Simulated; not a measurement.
# B₂FH₃O: one molecule under many settings

How do the results and run time of B₂FH₃O respond when the settings are drawn wide?

Program: an electronic-structure code, Gaussian basis. Level of theory: the settings change from run to run. These are calculated values, not measurements.

**1. The molecule**

The structure was relaxed beforehand with PBE0-D4 in a triple-zeta def2 set.

SMILES `BOBF`, 7 atoms, charge 0, spin multiplicity 1.

Atoms are counted from 1 here; the program's logs count them from 0.

Bond lengths: B1–O2 1.363 Å, B1–H5 1.199 Å, B1–H6 1.195 Å, O2–B3 1.363 Å, B3–F4 1.316 Å, B3–H7 1.195 Å. Angles: O2–B1–H5 119.9°, O2–B1–H6 117.3°, H5–B1–H6 122.8°, B1–O2–B3 124.8°, O2–B3–F4 117.3°, O2–B3–H7 122.9°, F4–B3–H7 119.8°.

**2. LC-wPBE/aug-cc-pVDZ**

This run has atoms shaken by 0.03 Å, density fitting with def2-universal-jkfit, high accuracy.

File in.yaml:

```yaml
crystal:
  periodic: [false, false, false]
  atoms:
    - {symbol: B, position_ang: [-0.703468, 0.949132, -0.029259]}
    - {symbol: O, position_ang: [-0.376792, -0.241845, 0.493749]}
    - {symbol: B, position_ang: [0.701318, -1.040126, 0.139962]}
    - {symbol: F, position_ang: [0.782899, -2.123795, 0.779849]}
    - {symbol: H, position_ang: [-0.025053, 1.439229, -1.003139]}
    - {symbol: H, position_ang: [-1.681499, 1.554114, 0.391900]}
    - {symbol: H, position_ang: [1.400414, -0.655007, -0.730567]}
basis:
  gaussian: {orbitals: aug-cc-pVDZ, fitting: {mean_field: def2-universal-jkfit}}
hamiltonian: {xc: {name: LC-wPBE}}
accuracy: high
```

Command:

```bash
> dft run in.yaml --threads 2 --pin off --events-out ev --progress --plain --max-ram 4352MiB
```

Output:

```text
Functional definition: LC-wPBE
  name "LC-wPBE"
  cite "Vydrov & Scuseria, J. Chem. Phys. 125, 234109 (2006) doi:10.1063/1.2409292"
  cite "Heyd & Scuseria, J. Chem. Phys. 120, 7274 (2004) doi:10.1063/1.1668634"
  cite "Ernzerhof & Perdew, J. Chem. Phys. 109, 3313 (1998) doi:10.1063/1.476928"
  cite "Perdew, Burke & Ernzerhof, Phys. Rev. Lett. 77, 3865 (1996) doi:10.1103/PhysRevLett.77.3865"
  parent pbe
  parameter omega = 0.4/bohr
  exchange = pbe_x_sr(omega) + exact_x_lr(omega)
  correlation = pbe_c
358 factors; integrals over basis functions are off by at most 3.1e-1 eV
358 factors; integrals over basis functions are off by at most 5.6e-3 eV
mean field evaluation 1: about -6160.6753 eV, gradient 5.0e1 eV
mean field evaluation 2: about -6160.1969 eV, gradient 5.5e1 eV
mean field evaluation 4: about -6165.0255 eV, gradient 2.3e0 eV
mean field evaluation 8: about -6165.0340 eV, gradient 6.1e-2 eV
mean field evaluation 16: about -6165.0340 eV, gradient 5.0e-6 eV
mean field -6165.03397628 eV, -226.5608198182 hartree, gradient 4.6e-8 eV, S^2 0.000000; 0 other end points of the search recorded, 0 dependent functions left out
reference -6165.03397628 eV, -226.5608198183 hartree; 15, 15 occupied and 104, 104 virtual orbitals, 358 factors
Total energy: -6165.03397628 eV, -226.5608198183 hartree
```

Run time: 2.8 s. Hardware: 2 threads of Arm Neoverse V1, shared host.

**3. wB97/def2-TZVPP**

Set apart from the defaults: charge -1, multiplicity 2, finite nuclei.

File in.yaml:

```yaml
crystal:
  periodic: [false, false, false]
  atoms:
    - {symbol: B, position_ang: [-0.716507, 0.982876, -0.080850]}
    - {symbol: O, position_ang: [-0.401962, -0.213351, 0.491441]}
    - {symbol: B, position_ang: [0.654924, -0.993556, 0.129913]}
    - {symbol: F, position_ang: [0.821536, -2.125022, 0.781983]}
    - {symbol: H, position_ang: [-0.039314, 1.415332, -0.970872]}
    - {symbol: H, position_ang: [-1.674933, 1.557712, 0.341275]}
    - {symbol: H, position_ang: [1.417556, -0.691992, -0.738688]}
basis:
  gaussian: {orbitals: def2-TZVPP, nuclear_model: gaussian}
total_charge: -1
magnetization: {spin_polarized: true, initial_magnetization: 1}
hamiltonian: {xc: {name: wB97}}
output: {forces: true}
```

Launched as before.

Output (excerpt; [...] marks lines left out):

```text
Functional definition: wB97
  name "wB97"
  cite "Chai & Head-Gordon, J. Chem. Phys. 128, 084106 (2008) doi:10.1063/1.2834918"
  cite "Becke, J. Chem. Phys. 107, 8554 (1997) doi:10.1063/1.475007"
[...]
  # The coefficients of nought are those of the uniform gas.
[...]
      + integral(e_c_pw_opposite_spin*poly(b97_u_opposite, 1, cos1, cos2, cos3, cos4))
822 factors; their error is unknown
288 factors; integrals over basis functions are off by at most 3.0e-5 eV
[...]
mean field -6169.20509713 eV, -226.7141056822 hartree, gradient 2.4e-5 eV, S^2 0.755504; 2 other end points of the search recorded, 0 dependent functions left out
[...]
reference -6169.20509137 eV, -226.7141054706 hartree; 16, 15 occupied and 150, 151 virtual orbitals, 822 factors
Total energy: -6169.20509137 eV, -226.7141054706 hartree
Atom 0 at    -0.716507     0.982876    -0.080850 Å, force    -1.039137     2.944613    -1.179874 eV/Å
Atom 1 at    -0.401962    -0.213351     0.491441 Å, force     2.286553    -3.789000     0.698477 eV/Å
Atom 2 at     0.654924    -0.993556     0.129913 Å, force    -1.909923     2.577129    -0.165689 eV/Å
Atom 3 at     0.821536    -2.125022     0.781983 Å, force     0.538108    -2.080045     0.999306 eV/Å
Atom 4 at    -0.039314     1.415332    -0.970872 Å, force     0.256817     0.173517    -0.344221 eV/Å
Atom 5 at    -1.674933     1.557712     0.341275 Å, force    -0.380204     0.254491     0.149075 eV/Å
Atom 6 at     1.417556    -0.691992    -0.738688 Å, force     0.247786    -0.080705    -0.157074 eV/Å
Dipole moment:     0.656998    -1.138078     0.235535 e Å
```

Run time: 12 s. Hardware: 2 threads of Arm Neoverse V1, shared host; peak memory 0.39 GiB.

Largest force 4.480 eV/Å, ⟨S²⟩ 0.756.

**4. PBEsol/def2-mTZVP**

Options: charge +1, multiplicity 2, atoms shaken by 0.08 Å.

File in.yaml:

```yaml
crystal:
  periodic: [false, false, false]
  atoms:
    - {symbol: B, position_ang: [-0.713901, 0.955384, -0.095230]}
    - {symbol: O, position_ang: [-0.347066, -0.152655, 0.454928]}
    - {symbol: B, position_ang: [0.698476, -1.117787, 0.134177]}
    - {symbol: F, position_ang: [0.755437, -2.151345, 0.751168]}
    - {symbol: H, position_ang: [-0.180291, 1.532833, -0.955206]}
    - {symbol: H, position_ang: [-1.646418, 1.629043, 0.339585]}
    - {symbol: H, position_ang: [1.527586, -0.602928, -0.570333]}
basis:
  gaussian: {orbitals: def2-mTZVP}
total_charge: 1
magnetization: {spin_polarized: true, initial_magnetization: 1}
hamiltonian: {xc: {name: PBEsol}}
output: {forces: true}
```

Same command.

Output (excerpt; [...] marks lines left out):

```text
Functional definition: PBEsol
  name "PBEsol"
  cite "Perdew et al., Phys. Rev. Lett. 100, 136406 (2008) doi:10.1103/PhysRevLett.100.136406"
  cite "Perdew, Burke & Ernzerhof, Phys. Rev. Lett. 77, 3865 (1996) doi:10.1103/PhysRevLett.77.3865"
  parent pbesol
[...]
775 factors; their error is unknown
[...]
mean field -6130.72798590 eV, -225.3000979253 hartree, gradient 6.6e-5 eV, S^2 0.752241; 1 other end points of the search recorded, 0 dependent functions left out
[...]
reference -6130.72802354 eV, -225.3000993085 hartree; 15, 14 occupied and 75, 76 virtual orbitals, 775 factors
Total energy: -6130.72802354 eV, -225.3000993085 hartree
Atom 0 at    -0.713901     0.955384    -0.095230 Å, force    -0.745324    -0.417653     1.377430 eV/Å
Atom 1 at    -0.347066    -0.152655     0.454928 Å, force     0.383678    -0.325023    -0.677484 eV/Å
Atom 2 at     0.698476    -1.117787     0.134177 Å, force    -0.067694     4.456093    -1.468633 eV/Å
Atom 3 at     0.755437    -2.151345     0.751168 Å, force     0.154144    -4.592891     2.340437 eV/Å
Atom 4 at    -0.180291     1.532833    -0.955206 Å, force     0.633459     0.875788    -1.271123 eV/Å
Atom 5 at    -1.646418     1.629043     0.339585 Å, force    -0.435103     0.224408     0.065660 eV/Å
Atom 6 at     1.527586    -0.602928    -0.570333 Å, force     0.076841    -0.220721    -0.366287 eV/Å
Dipole moment:    -0.259090     0.855219    -0.424880 e Å
```

Wall time 1.9 s (2 threads of Arm Neoverse V1, shared host).

Largest force 5.157 eV/Å, ⟨S²⟩ 0.752.

**5. wB97X-V/def2-SVP**

Options: high accuracy.

File in.yaml:

```yaml
crystal:
  periodic: [false, false, false]
  atoms:
    - {symbol: B, position_ang: [-0.716507, 0.982876, -0.080850]}
    - {symbol: O, position_ang: [-0.401962, -0.213351, 0.491441]}
    - {symbol: B, position_ang: [0.654924, -0.993556, 0.129913]}
    - {symbol: F, position_ang: [0.821536, -2.125022, 0.781983]}
    - {symbol: H, position_ang: [-0.039314, 1.415332, -0.970872]}
    - {symbol: H, position_ang: [-1.674933, 1.557712, 0.341275]}
    - {symbol: H, position_ang: [1.417556, -0.691992, -0.738688]}
basis:
  gaussian: {orbitals: def2-SVP}
hamiltonian: {xc: {name: wB97X-V}}
accuracy: high
output: {forces: true}
```

The command is unchanged.

Output (excerpt; [...] marks lines left out):

```text
Functional definition: wB97X-V
  name "wB97X-V"
  cite "Mardirossian & Head-Gordon, Phys. Chem. Chem. Phys. 16, 9904 (2014) doi:10.1039/C3CP54374A"
  cite "Becke, J. Chem. Phys. 107, 8554 (1997) doi:10.1063/1.475007"
  cite "Vydrov & Van Voorhis, J. Chem. Phys. 133, 244103 (2010) doi:10.1063/1.3521275"
[...]
      + integral(e_c_pw_opposite_spin*poly(b97_u_opposite, cos0, cos1)) + vv10(b, c)
1611 factors; integrals over basis functions are off by at most 3.0e-9 eV
314 factors; integrals over basis functions are off by at most 2.3e-9 eV
[...]
mean field -6162.09864303 eV, -226.4529483108 hartree, gradient 9.9e-8 eV, S^2 0.000000; 0 other end points of the search recorded, 0 dependent functions left out
[...]
reference -6162.09864287 eV, -226.4529483050 hartree; 15, 15 occupied and 56, 56 virtual orbitals, 1611 factors
Total energy: -6162.09864287 eV, -226.4529483050 hartree
Atom 0 at    -0.716507     0.982876    -0.080850 Å, force    -0.018363    -0.049641     0.050650 eV/Å
Atom 1 at    -0.401962    -0.213351     0.491441 Å, force    -0.075074    -0.054077     0.102708 eV/Å
Atom 2 at     0.654924    -0.993556     0.129913 Å, force    -0.049509    -0.037845     0.069736 eV/Å
Atom 3 at     0.821536    -2.125022     0.781983 Å, force     0.032946    -0.233268     0.135664 eV/Å
Atom 4 at    -0.039314     1.415332    -0.970872 Å, force     0.175622     0.124514    -0.239291 eV/Å
Atom 5 at    -1.674933     1.557712     0.341275 Å, force    -0.264877     0.166725     0.111164 eV/Å
Atom 6 at     1.417556    -0.691992    -0.738688 Å, force     0.199255     0.083590    -0.230631 eV/Å
Dipole moment:     0.059518     0.148863    -0.156040 e Å
```

It took 19 s on 2 threads of Arm Neoverse V1, shared host.

Largest force 0.332 eV/Å, dipole 1.07 D.

**6. SPW92/cc-pVDZ**

Options: multiplicity 3, atoms shaken by 0.03 Å.

File in.yaml:

```yaml
crystal:
  periodic: [false, false, false]
  atoms:
    - {symbol: B, position_ang: [-0.739098, 0.954097, -0.030183]}
    - {symbol: O, position_ang: [-0.403566, -0.193293, 0.484339]}
    - {symbol: B, position_ang: [0.631861, -0.991489, 0.119094]}
    - {symbol: F, position_ang: [0.783779, -2.151388, 0.740032]}
    - {symbol: H, position_ang: [-0.027779, 1.416895, -0.982250]}
    - {symbol: H, position_ang: [-1.681129, 1.570879, 0.357634]}
    - {symbol: H, position_ang: [1.423266, -0.680298, -0.732910]}
basis:
  gaussian: {orbitals: cc-pVDZ}
magnetization: {spin_polarized: true, initial_magnetization: 2}
hamiltonian: {xc: {name: SPW92}}
```

Launched as before.

Output:

```text
Functional definition: SPW92
  name "SPW92"
  cite "Dirac, Proc. Camb. Phil. Soc. 26, 376 (1930) doi:10.1017/S0305004100016108"
  cite "Slater, Phys. Rev. 81, 385 (1951) doi:10.1103/PhysRev.81.385"
  cite "Perdew & Wang, Phys. Rev. B 45, 13244 (1992) doi:10.1103/PhysRevB.45.13244"
  exchange = slater_x
  correlation = pw_c
753 factors; their error is unknown
mean field evaluation 1: about -6111.9627 eV, gradient 3.1e1 eV
mean field evaluation 2: about -6096.4125 eV, gradient 6.8e1 eV
mean field evaluation 4: about -6115.6991 eV, gradient 5.0e0 eV
mean field evaluation 8: about -6115.8482 eV, gradient 3.9e-2 eV
mean field evaluation 16: about -6115.8074 eV, gradient 1.0e-4 eV
mean field evaluation 32: about -6115.7395 eV, gradient 1.8e0 eV
mean field -6115.80735098 eV, -224.7517747054 hartree, gradient 7.1e-6 eV, S^2 2.001406; 3 other end points of the search recorded, 0 dependent functions left out
reference -6115.80738037 eV, -224.7517757854 hartree; 16, 14 occupied and 55, 57 virtual orbitals, 753 factors
Total energy: -6115.80738037 eV, -224.7517757854 hartree
```

It took 0.85 s on 2 threads of Arm Neoverse V1, shared host.

⟨S²⟩ 2.001.

**7. rPW86-PBE/cc-pVDZ**

Options: atoms shaken by 0.15 Å.

File in.yaml:

```yaml
crystal:
  periodic: [false, false, false]
  atoms:
    - {symbol: B, position_ang: [-0.546314, 0.875832, -0.006745]}
    - {symbol: O, position_ang: [-0.408763, -0.171475, 0.139205]}
    - {symbol: B, position_ang: [0.391342, -0.890586, 0.206676]}
    - {symbol: F, position_ang: [0.781119, -2.281296, 0.916059]}
    - {symbol: H, position_ang: [-0.091254, 1.214918, -0.649324]}
    - {symbol: H, position_ang: [-1.899142, 1.548561, 0.596278]}
    - {symbol: H, position_ang: [1.280209, -0.742282, -0.811349]}
basis:
  gaussian: {orbitals: cc-pVDZ}
hamiltonian: {xc: {name: rPW86-PBE}}
```

Launched as before.

Output:

```text
Functional definition: rPW86-PBE
  name "rPW86-PBE"
  cite "Murray, Lee & Langreth, J. Chem. Theory Comput. 5, 2754 (2009) doi:10.1021/ct900365q"
  cite "Perdew, Burke & Ernzerhof, Phys. Rev. Lett. 77, 3865 (1996) doi:10.1103/PhysRevLett.77.3865"
  parent pbe
  exchange = rpw86_x
  correlation = pbe_c
753 factors; their error is unknown
mean field evaluation 1: about -6159.9575 eV, gradient 6.9e1 eV
mean field evaluation 2: about -6144.7565 eV, gradient 1.2e2 eV
mean field evaluation 4: about -6167.7808 eV, gradient 1.2e1 eV
mean field evaluation 8: about -6167.9888 eV, gradient 1.7e-1 eV
mean field evaluation 16: about -6167.9889 eV, gradient 2.0e-5 eV
mean field -6167.98885156 eV, -226.6694094818 hartree, gradient 2.0e-5 eV, S^2 0.000000; 0 other end points of the search recorded, 0 dependent functions left out
reference -6167.98893912 eV, -226.6694126998 hartree; 15, 15 occupied and 56, 56 virtual orbitals, 753 factors
Total energy: -6167.98893912 eV, -226.6694126998 hartree
```

It took 1.6 s on 2 threads of Arm Neoverse V1, shared host.

**8. r2SCANh/cc-pVTZ-DK**

This run has coordinates scaled by 1.25, density fitting with cc-pVTZ-jkfit, finite nuclei, D3(BJ) dispersion.

File in.yaml:

```yaml
crystal:
  periodic: [false, false, false]
  atoms:
    - {symbol: B, position_ang: [-0.895634, 1.228595, -0.101062]}
    - {symbol: O, position_ang: [-0.502453, -0.266689, 0.614301]}
    - {symbol: B, position_ang: [0.818655, -1.241946, 0.162391]}
    - {symbol: F, position_ang: [1.026920, -2.656277, 0.977479]}
    - {symbol: H, position_ang: [-0.049142, 1.769165, -1.213590]}
    - {symbol: H, position_ang: [-2.093666, 1.947140, 0.426593]}
    - {symbol: H, position_ang: [1.771946, -0.864989, -0.923360]}
basis:
  gaussian: {orbitals: cc-pVTZ-DK, fitting: {mean_field: cc-pVTZ-jkfit}, nuclear_model: gaussian}
hamiltonian: {xc: {name: r2SCANh}, dispersion: d3bj}
```

The command is unchanged.

Output (excerpt; [...] marks lines left out):

```text
Warning: the engine holds no damping parameters fitted to this dispersion correction and functional, so the run takes those fitted to r2scanh beside the three-body term, which d3bj leaves out (hamiltonian.dispersion, under Limitations)
Functional definition: r2SCANh
  name "r2SCANh"
  cite "Bursch, Neugebauer, Ehlert & Grimme, J. Chem. Phys. 156, 134105 (2022) doi:10.1063/5.0086040"
  cite "Furness, Kaplan, Ning, Perdew & Sun, J. Phys. Chem. Lett. 11, 8208 (2020) doi:10.1021/acs.jpclett.0c02405"
  cite "Furness, Kaplan, Ning, Perdew & Sun, J. Phys. Chem. Lett. 11, 9248 (2020) doi:10.1021/acs.jpclett.0c03077"
  parent r2scan
[...]
406 factors; integrals over basis functions are off by at most 8.4e-1 eV
[...]
mean field -6165.13874505 eV, -226.5646699995 hartree, gradient 1.6e-5 eV, S^2 0.000000; 0 other end points of the search recorded, 0 dependent functions left out
reference -6165.13875630 eV, -226.5646704130 hartree; 15, 15 occupied and 147, 147 virtual orbitals, 406 factors
Total energy: -6165.17004576 eV, -226.5658202795 hartree
Relativity: scalar
```

Wall time 2.3 s (2 threads of Arm Neoverse V1, shared host).

**9. r2SCANh/def2-TZVPD**

Options: charge -1, multiplicity 2, restricted open-shell orbitals, high accuracy.

File in.yaml:

```yaml
crystal:
  periodic: [false, false, false]
  atoms:
    - {symbol: B, position_ang: [-0.716507, 0.982876, -0.080850]}
    - {symbol: O, position_ang: [-0.401962, -0.213351, 0.491441]}
    - {symbol: B, position_ang: [0.654924, -0.993556, 0.129913]}
    - {symbol: F, position_ang: [0.821536, -2.125022, 0.781983]}
    - {symbol: H, position_ang: [-0.039314, 1.415332, -0.970872]}
    - {symbol: H, position_ang: [-1.674933, 1.557712, 0.341275]}
    - {symbol: H, position_ang: [1.417556, -0.691992, -0.738688]}
basis:
  gaussian: {orbitals: def2-TZVPD}
total_charge: -1
magnetization: {spin_polarized: false, initial_magnetization: 1}
hamiltonian: {xc: {name: r2SCANh}}
accuracy: high
output: {forces: true}
```

Same command.

Output (excerpt; [...] marks lines left out):

```text
Functional definition: r2SCANh
  name "r2SCANh"
  cite "Bursch, Neugebauer, Ehlert & Grimme, J. Chem. Phys. 156, 134105 (2022) doi:10.1063/5.0086040"
  cite "Furness, Kaplan, Ning, Perdew & Sun, J. Phys. Chem. Lett. 11, 8208 (2020) doi:10.1021/acs.jpclett.0c02405"
  cite "Furness, Kaplan, Ning, Perdew & Sun, J. Phys. Chem. Lett. 11, 9248 (2020) doi:10.1021/acs.jpclett.0c03077"
  parent r2scan
[...]
2913 factors; integrals over basis functions are off by at most 3.7e-9 eV
[...]
mean field -6167.36607045 eV, -226.6465226980 hartree, gradient 3.4e-8 eV, S^2 0.750000; 9 other end points of the search recorded, 0 dependent functions left out
[...]
reference -6167.36607940 eV, -226.6465230270 hartree; 16, 15 occupied and 165, 166 virtual orbitals, 2913 factors
Total energy: -6167.36607940 eV, -226.6465230270 hartree
Atom 0 at    -0.716507     0.982876    -0.080850 Å, force    -0.868145     2.128591    -0.752184 eV/Å
Atom 1 at    -0.401962    -0.213351     0.491441 Å, force     1.987722    -2.830593     0.280508 eV/Å
Atom 2 at     0.654924    -0.993556     0.129913 Å, force    -1.594836     2.051355    -0.066722 eV/Å
Atom 3 at     0.821536    -2.125022     0.781983 Å, force     0.404680    -1.626921     0.795216 eV/Å
Atom 4 at    -0.039314     1.415332    -0.970872 Å, force     0.155028     0.162224    -0.248399 eV/Å
Atom 5 at    -1.674933     1.557712     0.341275 Å, force    -0.268642     0.212109     0.082645 eV/Å
Atom 6 at     1.417556    -0.691992    -0.738688 Å, force     0.184194    -0.096765    -0.091063 eV/Å
Dipole moment:     0.648212    -1.165703     0.262397 e Å
```

It took 69 s on 2 threads of Arm Neoverse V1, shared host; peak memory 1.1 GiB.

Largest force 3.470 eV/Å.

**10. wPBEh/def2-mTZVP**

Options: multiplicity 3, density fitting with cc-pVTZ-jkfit.

in.yaml, as its differences from that of step 9:

```diff
@@ -11,7 +11,4 @@
 basis:
-  gaussian: {orbitals: def2-TZVPD}
-total_charge: -1
-magnetization: {spin_polarized: false, initial_magnetization: 1}
-hamiltonian: {xc: {name: r2SCANh}}
-accuracy: high
-output: {forces: true}
+  gaussian: {orbitals: def2-mTZVP, fitting: {mean_field: cc-pVTZ-jkfit}}
+magnetization: {spin_polarized: true, initial_magnetization: 2}
+hamiltonian: {xc: {name: wPBEh}}
```

Same command.

Output (excerpt; [...] marks lines left out):

```text
Functional definition: wPBEh
  name "wPBEh"
  cite "Heyd, Scuseria & Ernzerhof, J. Chem. Phys. 118, 8207 (2003) doi:10.1063/1.1564060"
  cite "Krukau, Vydrov, Izmaylov & Scuseria, J. Chem. Phys. 125, 224106 (2006) doi:10.1063/1.2404663"
  cite "Heyd & Scuseria, J. Chem. Phys. 120, 7274 (2004) doi:10.1063/1.1668634"
  cite "Ernzerhof & Perdew, J. Chem. Phys. 109, 3313 (1998) doi:10.1063/1.476928"
  cite "Perdew, Burke & Ernzerhof, Phys. Rev. Lett. 77, 3865 (1996) doi:10.1103/PhysRevLett.77.3865"
  parent pbe
[...]
406 factors; integrals over basis functions are off by at most 2.3e-1 eV
406 factors; integrals over basis functions are off by at most 1.8e-7 eV
[...]
mean field -6159.43692054 eV, -226.3551318134 hartree, gradient 3.8e-5 eV, S^2 2.004437; 0 other end points of the search recorded, 0 dependent functions left out
reference -6159.43696751 eV, -226.3551335398 hartree; 16, 14 occupied and 74, 76 virtual orbitals, 406 factors
Total energy: -6159.43696751 eV, -226.3551335398 hartree
```

Wall time 1.8 s (2 threads of Arm Neoverse V1, shared host).

⟨S²⟩ 2.004.

**11. The runs in one table**

| level | charge | multiplicity | geometry | functions | energy (eV) | time |
| --- | --- | --- | --- | --- | --- | --- |
| LC-wPBE/aug-cc-pVDZ | 0 | 1 | shaken | 119 | -6165.034 | 2.8 s |
| wB97/def2-TZVPP | -1 | 2 | relaxed | 166 | -6169.205 | 12 s |
| PBEsol/def2-mTZVP | 1 | 2 | shaken | 90 | -6130.728 | 1.9 s |
| wB97X-V/def2-SVP | 0 | 1 | relaxed | 71 | -6162.099 | 19 s |
| SPW92/cc-pVDZ | 0 | 3 | shaken | 71 | -6115.807 | 0.85 s |
| rPW86-PBE/cc-pVDZ | 0 | 1 | shaken | 71 | -6167.989 | 1.6 s |
| r2SCANh/cc-pVTZ-DK | 0 | 1 | scaled | 162 | -6165.170 | 2.3 s |
| r2SCANh/def2-TZVPD | -1 | 2 | relaxed | 181 | -6167.366 | 69 s |
| wPBEh/def2-mTZVP | 0 | 3 | relaxed | 90 | -6159.437 | 1.8 s |

**12. What came out**

| quantity | value |
| --- | --- |
| runs | 9 |
| quickest | SPW92/cc-pVDZ, 0.85 s |
| slowest | r2SCANh/def2-TZVPD, 69 s |

The runs differ in state or geometry as well as level, so their energies can't be set against each other. Run time spans a factor of 81, from SPW92/cc-pVDZ to r2SCANh/def2-TZVPD. The jobs differ in tasks and options as well as level. At the PBE0-D4/def2-TZVP geometry and in the same state, runs without warnings or point charges leave forces up to 0.33 eV/Å (wB97X-V/def2-SVP).
